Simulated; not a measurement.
## Ge2W: the effect of functional

The system is Ge2W.

```
W Ge
1.0
    -1.62611    1.62611    4.01238
     1.62611   -1.62611    4.01238
     1.62611    1.62611   -4.01238
W Ge
1 2
Direct
  0.00000 0.00000 0.00000
  0.66670 0.66670 0.00000
  0.33330 0.33330 0.00000
```

The cell isn't the ideal one: volume scaled by 0.94.

Alike in all runs:

| Property | Result |
| --- | --- |
| Program | unnamed code |
| Task | single point |
| Potentials or basis | all-electron LAPW, scalar-relativistic |
| Basis error allowed | 0.002 eV/atom |
| k mesh | 11 × 11 × 11 |
| Occupations | fermi-dirac, width 0.05 eV |
| Spin | no spin polarisation |

```tsv
functional	cutoff	pressure (GPa)	largest force (eV/Å)
LDA	260 eV (chosen from the basis error)	6.6	0.58
PBEsol	260 eV (chosen from the basis error)	11.1	0.52
r2SCAN	259 eV (chosen from the basis error)	?	?
```

Q: What does the run with functional r2SCAN give?

A: Pressure 13.1 GPa; largest force 0.59 eV/Å.

Caveats: the cell's inner coordinates are idealised or old, which leaves forces on the atoms.

Wall-clock times with 3 atoms in the input: LDA single point, 39 s on 2 threads of Arm Neoverse V2; r2SCAN single point, 45 s on 2 threads of Arm Neoverse V2; PBEsol single point, 48 s on 2 threads of Arm Neoverse V1. Each time covers all that its run computed. The hosts were shared, and the program was a development build.
